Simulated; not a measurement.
# BeAu: one candidate of a structure search

Where does this trial cell of BeAu go when cell and atoms are let free?

Computed with an electronic-structure code (DFT PBE, scalar-relativistic, plane waves, PAW, unless a step's input says otherwise).

## (1) The system as given

It takes space group F-43m (No. 216, cubic). The conventional cell has a = 4.459 Å, b = 4.459 Å, c = 4.459 Å, α = 90.00°, β = 90.00°, γ = 90.00°. Be (site symmetry -43m) has 4 Au at 1.93 Å as nearest neighbours. Around Au (site symmetry -43m) lie 4 Be at 1.93 Å.

Structure file:

```cif
data_structure
_symmetry_space_group_name_H-M 'P 1'
_symmetry_Int_Tables_number 1
_cell_length_a 3.1531
_cell_length_b 3.1531
_cell_length_c 3.1531
_cell_angle_alpha 60.000
_cell_angle_beta 60.000
_cell_angle_gamma 60.000
_cell_volume 22.17
loop_
_atom_site_label
_atom_site_type_symbol
_atom_site_fract_x
_atom_site_fract_y
_atom_site_fract_z
_atom_site_occupancy
Be1 Be 0.25000 0.25000 0.25000 1
Au1 Au 0.00000 0.00000 0.00000 1
```

Recipe of the guess: species swapped into a database cell of SiC (F-43m, No. 216), with Be on the Si sites and Au on the C sites. The dimensions are guesses.

## (2) The guess as it stands, on a coarse mesh

File input.yaml:

```yaml
crystal:
  lattice:
    - [0.0, 2.22958621, 2.22958621]
    - [2.22958621, 0.0, 2.22958621]
    - [2.22958621, 2.22958621, 0.0]
  atoms:
    - { symbol: Be, position: [0.25, 0.25, 0.25] }
    - { symbol: Au, position: [0.0, 0.0, 0.0] }
basis:
  ecutwfc: 420
kpoints:
  mp_grid: { grid: [6, 6, 6] }
hamiltonian:
  xc: pbe
scf:
  occupations: { method: gaussian, width: 0.1 }
  lower_state_search: "off"
output:
  forces: true
  stress: true
  eigenvalues: true
```

On the command line:

```
$ dft run input.yaml --threads 1 --pin off --max-ram 2560MiB --backend cpu --events-out ev --progress --plain --runs-dir out
```

The log of the run (excerpt; [...] marks lines left out):

```text
[...]
SCF converged after 6 iterations
Free energy (F): -13238.874956 eV
[...]
E sigma→0 (E₀):  -13238.872248 eV
Entropy (-TS):   -0.005416 eV (-2.708 meV/atom)
Fermi energy:    19.734580 eV
[...]
--- Forces (eV/Å), atoms counted from 1 ---
  atom   1  Be     0.00000000     0.00000000     0.00000000
  atom   2  Au    -0.00000000     0.00000000    -0.00000000
[...]
--- Stress (GPa, compression-positive) ---
       97.740998       0.000000       0.000000
       -0.000000      97.740998      -0.000000
        0.000000      -0.000000      97.740998
  P = ⅓ Tr σ = 97.7410 GPa (977.410 kbar)
--- Band table (eV; the first three rows and the last of 16) ---
  k-point 0: bands = ["-87.9312", "-39.3826", "-39.3826", "-39.3826", "8.1255", "11.6109", "11.6109", "11.6109", "13.8029", "13.8029", "30.3090", "30.3090", "30.3090", "32.0673", "33.4287"]
[...]
```

It took 0.64 s on 1 thread of Arm Neoverse V2, shared host; peak memory 0.26 GiB.

The probe gives pressure 97.7 GPa, largest force 0.00 eV/Å, gap on this mesh none (metal). A cheap, loose relaxation comes first.

(Part 1 of 3 ends here.)
